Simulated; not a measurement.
# AsH₂+ (triplet): one geometry, many settings

What do other methods and options give for AsH₂+ (triplet) at this geometry, and how long do they take?

The runs use an electronic-structure code, Gaussian basis; the settings change from run to run.

13 further runs of the same task are left out: 5 that didn't finish, 8 set aside as unsound or not needed.

**1. The system**

The geometry is a PBE0/def2-TZVP stationary point (not a proven minimum) of the parent state, kept for this charge and spin. No spin-orbit coupling is included. The filled d shell of As may be among the frozen orbitals whatever the setting's name suggests; the logs give the count.

3 atoms, charge 1, spin multiplicity 3.

Atoms are counted from 1 here; the program's logs count them from 0.

Bond lengths: As1–H2 1.530 Å, As1–H3 1.530 Å. Angles: H2–As1–H3 91.0°.

**2. HF/STO-3G**

The input, in.yaml:

```yaml
crystal:
  periodic: [false, false, false]
  atoms:
    - {symbol: As, position_ang: [0.000000, -0.028106, 0.000000]}
    - {symbol: H, position_ang: [0.000000, 1.044592, -1.090899]}
    - {symbol: H, position_ang: [0.000000, 1.044590, 1.090902]}
basis:
  gaussian: {orbitals: STO-3G}
total_charge: 1
magnetization: {spin_polarized: false, initial_magnetization: 2}
hamiltonian: {xc: hf}
scf: {lower_state_search: full}
output: {orbitals: {seedname: orbitals}}
```

Run with:

```console
$ dft run in.yaml --threads 1 --pin off --events-out ev --progress --plain --max-ram 2393MiB
```

Log:

```text
Functional definition: HF
  name "HF"
  cite "Fock, Z. Phys. 61, 126 (1930) doi:10.1007/BF01340294"
  parent pbe
  exchange = exact_x
  correlation = 0
200 factors; integrals over basis functions are off by at most 7.0e-6 eV
mean field evaluation 1: about -60140.6821 eV, gradient 3.4e0 eV
mean field evaluation 2: about -60140.6818 eV, gradient 3.4e0 eV
mean field evaluation 4: about -60140.8607 eV, gradient 1.1e-1 eV
mean field evaluation 8: about -60140.8608 eV, gradient 4.0e-6 eV
mean field evaluation 16: about -60140.3680 eV, gradient 8.1e0 eV
mean field evaluation 32: about -60117.7929 eV, gradient 2.0e1 eV
mean field -60140.86078688 eV, -2210.1358689782 hartree, gradient 4.0e-6 eV, S^2 2.000000; 5 other end points of the search recorded, 0 dependent functions left out
reference -60140.86078688 eV, -2210.1358689782 hartree; 18, 16 occupied and 2, 4 virtual orbitals, 200 factors
Total energy: -60140.86078688 eV, -2210.1358689782 hartree
```

Run time: 0.15 s. Hardware: 1 thread of Arm Neoverse V1, shared host.

**3. BCCD(T) on ROHF/cc-pVDZ**

in.yaml: that of step 2 with these lines changed.

```diff
@@ -7,7 +7,5 @@
 basis:
-  gaussian: {orbitals: STO-3G}
+  gaussian: {orbitals: cc-pVDZ}
 total_charge: 1
 magnetization: {spin_polarized: false, initial_magnetization: 2}
-hamiltonian: {xc: hf}
-scf: {lower_state_search: full}
-output: {orbitals: {seedname: orbitals}}
+correlation: {method: bccd_t, electrons: all}
```

The command is unchanged.

Log, cut to the lines that bear on the results:

```text
Functional definition: HF
  name "HF"
  cite "Fock, Z. Phys. 61, 126 (1930) doi:10.1007/BF01340294"
  parent pbe
[...]
417 factors; integrals over basis functions are off by at most 7.0e-4 eV
[...]
mean field -60815.99979226 eV, -2234.9467698002 hartree, gradient 1.6e-6 eV, S^2 2.000000; 1 other end points of the search recorded, 0 dependent functions left out
determinant -60815.99979226 eV, -2234.9467698002 hartree, with singles and doubles -60819.41172816 eV, -2235.0721561319 hartree
determinant -60813.33001774 eV, -2234.8486573963 hartree, with singles and doubles -60817.12592122 eV, -2234.9881542763 hartree
reference -60815.99979226 eV, -2234.9467698002 hartree; 18, 16 occupied and 19, 21 virtual orbitals, 417 factors
second order -2.79523911 eV of doubles, -0.05106198 eV of singles
cycle   1  -3.40881611 eV  change    3.1e-3 eV  update   3.5e-3
[...]
cycle   6  -3.40769719 eV  change   -1.3e-5 eV  update   1.1e-5
perturbative correction -0.09579998 eV, -0.0035205844 hartree
Total energy: -60819.50328943 eV, -2235.0755209465 hartree
```

Wall time 4.4 s (1 thread of Arm Neoverse V1, shared host).

From the report: correlation -3.5035 eV; largest double amplitude 0.06.

**4. CCSD(T) on ROHF/cc-pVTZ-DK**

in.yaml: that of step 3 with these lines changed.

```diff
@@ -7,5 +7,6 @@
 basis:
-  gaussian: {orbitals: cc-pVDZ}
+  gaussian: {orbitals: cc-pVTZ-DK}
 total_charge: 1
 magnetization: {spin_polarized: false, initial_magnetization: 2}
-correlation: {method: bccd_t, electrons: all}
+correlation: {method: ccsd_t, electrons: outside_noble_gas}
+scf: {omitted_lower_state_checks: [cluster_reference]}
```

Same command.

Log, cut to the lines that bear on the results:

```text
Functional definition: HF
  name "HF"
  cite "Fock, Z. Phys. 61, 126 (1930) doi:10.1007/BF01340294"
  parent pbe
[...]
435 factors; integrals over basis functions are off by at most 8.5e-4 eV
[...]
mean field -61492.49975408 eV, -2259.8076848489 hartree, gradient 1.7e-6 eV, S^2 2.000000; 0 other end points of the search recorded, 0 dependent functions left out
14 core orbitals not correlated: weight in the atoms' cores, before any rotation towards them, 1.000 or more for the frozen orbitals, at most 0.000 for the correlated occupied ones
reference -61492.49975408 eV, -2259.8076848489 hartree; 4, 2 occupied and 53, 55 virtual orbitals, 435 factors
second order -2.64227812 eV of doubles, -0.04899922 eV of singles
cycle   1  -3.10112963 eV  change   -4.1e-1 eV  update   5.1e-2
[...]
cycle  10  -3.28431771 eV  change   -3.8e-6 eV  update   4.0e-6
perturbative correction -0.09631929 eV, -0.0035396687 hartree
Total energy: -61495.88039108 eV, -2259.9319209673 hartree
Relativity: scalar
Checks for a lower state left out: cluster_reference
```

It took 1.5 s on 1 thread of Arm Neoverse V1, shared host.

From the report: correlation -3.3806 eV; T1 0.021; largest double amplitude 0.05.

**5. CCSD on UHF/cc-pVDZ**

The input, in.yaml:

```yaml
crystal:
  periodic: [false, false, false]
  atoms:
    - {symbol: As, position_ang: [0.000000, -0.028106, 0.000000]}
    - {symbol: H, position_ang: [0.000000, 1.044592, -1.090899]}
    - {symbol: H, position_ang: [0.000000, 1.044590, 1.090902]}
basis:
  gaussian: {orbitals: cc-pVDZ}
total_charge: 1
magnetization: {spin_polarized: true, initial_magnetization: 2}
correlation: {method: ccsd, electrons: all}
scf: {lower_state_search: light}
output: {forces: true}
```

Same command.

Log, cut to the lines that bear on the results:

```text
Functional definition: HF
  name "HF"
  cite "Fock, Z. Phys. 61, 126 (1930) doi:10.1007/BF01340294"
  parent pbe
[...]
417 factors; integrals over basis functions are off by at most 7.0e-4 eV
[...]
mean field -60816.07091354 eV, -2234.9493834593 hartree, gradient 3.3e-6 eV, S^2 2.004798; 1 other end points of the search recorded, 0 dependent functions left out
determinant -60816.07091354 eV, -2234.9493834593 hartree, with singles and doubles -60819.41253770 eV, -2235.0721858821 hartree
determinant -60813.62906232 eV, -2234.8596470820 hartree, with singles and doubles -60817.13367287 eV, -2234.9884391440 hartree
reference -60816.07091354 eV, -2234.9493834593 hartree; 18, 16 occupied and 19, 21 virtual orbitals, 417 factors
second order -2.77324047 eV of doubles, -0.00000000 eV of singles
cycle   1  -3.34167129 eV  change   -4.7e-5 eV  update   2.5e-4
[...]
cycle   7  -3.34176611 eV  change   -5.3e-9 eV  update   6.8e-7
[...]
Total energy: -60819.41267966 eV, -2235.0721910988 hartree
Atom 0 at     0.000000    -0.028106     0.000000 Å, force    -0.000000     2.069771     0.000002 eV/Å
Atom 1 at     0.000000     1.044592    -1.090899 Å, force     0.000000    -1.034885    -0.846586 eV/Å
Atom 2 at     0.000000     1.044590     1.090902 Å, force     0.000000    -1.034886     0.846584 eV/Å
Dipole moment:    -0.000000     0.128303     0.000000 e Å
```

Wall time 6.5 s (1 thread of Arm Neoverse V1, shared host).

From the report: ⟨S²⟩ of the determinant 2.005 (pure triplet: 2.00); correlation -3.3418 eV; T1 0.007; largest double amplitude 0.06.

**6. MRCISD+Q(relaxed)(4,7)/cc-pVDZ**

The input, in.yaml:

```yaml
crystal:
  periodic: [false, false, false]
  atoms:
    - {symbol: As, position_ang: [0.000000, -0.028106, 0.000000]}
    - {symbol: H, position_ang: [0.000000, 1.044592, -1.090899]}
    - {symbol: H, position_ang: [0.000000, 1.044590, 1.090902]}
basis:
  gaussian: {orbitals: cc-pVDZ}
total_charge: 1
magnetization: {spin_polarized: false, initial_magnetization: 2}
correlation: {method: fic_mrcisd_q_relaxed, electrons: outside_noble_gas, active_space: {window: {electrons: 4, orbitals: 7}, states: [{multiplicity: 3, weights: [1, 1, 1]}, {multiplicity: 5, weights: [1]}]}}
```

The command is unchanged.

Log, cut to the lines that bear on the results:

```text
Functional definition: HF
  name "HF"
  cite "Fock, Z. Phys. 61, 126 (1930) doi:10.1007/BF01340294"
  parent pbe
[...]
713 factors; integrals over basis functions are off by at most 2.3e-7 eV
[...]
mean field -60815.99983452 eV, -2234.9467713532 hartree, gradient 3.0e-6 eV, S^2 2.000000; 0 other end points of the search recorded, 0 dependent functions left out
reference -60815.99983452 eV, -2234.9467713532 hartree; 18, 16 occupied and 19, 21 virtual orbitals, 713 factors
state -60816.50841501 eV, -2234.9654613416 hartree
state -60814.19943553 eV, -2234.8806079110 hartree
state -60811.31928043 eV, -2234.7747641630 hartree
contracted CI cycle   1: correlation 0.00000000 eV, 0.0000000000 hartree, residual 1.08e1 eV
contracted CI cycle   2: correlation -2.13629537 eV, -0.0785074067 hartree, residual 2.09e0 eV
[...]
state -60808.96958920 eV, -2234.6884146033 hartree
contracted CI cycle   1: correlation 0.00000000 eV, 0.0000000000 hartree, residual 1.01e1 eV
contracted CI cycle   2: correlation -2.11849496 eV, -0.0778532539 hartree, residual 1.99e0 eV
contracted CI cycle   3: correlation -2.20472573 eV, -0.0810221762 hartree, residual 6.38e-1 eV
contracted CI cycle   4: correlation -2.21574118 eV, -0.0814269863 hartree, residual 2.50e-1 eV
contracted CI cycle   5: correlation -2.21766608 eV, -0.0814977251 hartree, residual 1.05e-1 eV
contracted CI cycle   6: correlation -2.21800043 eV, -0.0815100123 hartree, residual 4.37e-2 eV
contracted CI cycle   7: correlation -2.21804863 eV, -0.0815117836 hartree, residual 1.51e-2 eV
contracted CI cycle   8: correlation -2.21805360 eV, -0.0815119664 hartree, residual 3.97e-3 eV
contracted CI cycle   9: correlation -2.21805393 eV, -0.0815119784 hartree, residual 9.75e-4 eV
state -60808.96958920 eV, -2234.6884146033 hartree; corrected -60811.32674529 eV, -2234.7750384917 hartree
Total energy: -60815.12169680 eV, -2234.9145003872 hartree
```

It took 5 s on 1 thread of Arm Neoverse V1, shared host.

From the report: 108 determinants; active occupations (of the averaged states) 1.27, 1.23, 1.16, 0.30, 0.02, 0.01, 0.00.

**7. BCCD(T)/6-31G**

The input, in.yaml:

```yaml
crystal:
  periodic: [false, false, false]
  atoms:
    - {symbol: As, position_ang: [0.000000, -0.028106, 0.000000]}
    - {symbol: H, position_ang: [0.000000, 1.044592, -1.090899]}
    - {symbol: H, position_ang: [0.000000, 1.044590, 1.090902]}
basis:
  gaussian: {orbitals: 6-31G}
total_charge: 1
magnetization: {spin_polarized: false, initial_magnetization: 2}
hamiltonian: {xc: {name: PBE0}}
correlation: {method: bccd_t, electrons: all}
output: {forces: true}
```

The command is unchanged.

Log, cut to the lines that bear on the results:

```text
Functional definition: PBE0
  name "PBE0"
  cite "Adamo & Barone, J. Chem. Phys. 110, 6158 (1999) doi:10.1063/1.478522"
  cite "Perdew, Burke & Ernzerhof, Phys. Rev. Lett. 77, 3865 (1996) doi:10.1103/PhysRevLett.77.3865"
  parent pbe
[...]
314 factors; integrals over basis functions are off by at most 5.3e-4 eV
[...]
mean field -60844.61327437 eV, -2235.9982958729 hartree, gradient 6.3e-7 eV, S^2 2.000000; 0 other end points of the search recorded, 0 dependent functions left out
[...]
reference -60806.87603854 eV, -2234.6114780355 hartree; 18, 16 occupied and 15, 17 virtual orbitals, 314 factors
second order -6.64503632 eV of doubles, -0.16364319 eV of singles
cycle   1  -6.40737852 eV  change    4.0e-1 eV  update   5.4e-2
[...]
cycle  12  -6.68554645 eV  change    6.2e-7 eV  update   8.5e-7
perturbative correction -0.08696031 eV, -0.0031957324 hartree
[...]
Total energy: -60813.64854530 eV, -2234.8603630684 hartree
Atom 0 at     0.000000    -0.028106     0.000000 Å, force    -0.000000     1.738711     0.000002 eV/Å
Atom 1 at     0.000000     1.044592    -1.090899 Å, force     0.000000    -0.869355    -0.978921 eV/Å
Atom 2 at     0.000000     1.044590     1.090902 Å, force     0.000000    -0.869357     0.978919 eV/Å
Dipole moment:     0.000000     0.089014     0.000000 e Å
```

Wall time 9 s (1 thread of Arm Neoverse V1, shared host).

From the report: correlation -6.7725 eV; largest double amplitude 0.07.

**8. The runs in one table**

```tsv
level	correlated	functions	energy (eV)	time
HF/STO-3G		20	-60140.8608	0.15 s
BCCD(T) on ROHF/cc-pVDZ	all	37	-60819.5033	4.4 s
CCSD(T) on ROHF/cc-pVTZ-DK	outside noble gas	71	-61495.8804	1.5 s
CCSD on UHF/cc-pVDZ	all	37	-60819.4127	6.5 s
MRCISD+Q(relaxed)(4,7)/cc-pVDZ (mean of several states)	outside noble gas	37	-60815.1217	5 s
BCCD(T)/6-31G (on PBE0 orbitals)	all	33	-60813.6485	9 s
```

**9. Results**

| quantity | value |
| --- | --- |
| runs | 6 |
| quickest | HF/STO-3G, 0.15 s |
| slowest | BCCD(T)/6-31G (on PBE0 orbitals), 9 s |

Total energies in different bases, with other cores or another treatment of relativity can't be set against each other. BCCD(T)/6-31G (on PBE0 orbitals) took 60 times as long as HF/STO-3G; the jobs differ in more than the method.
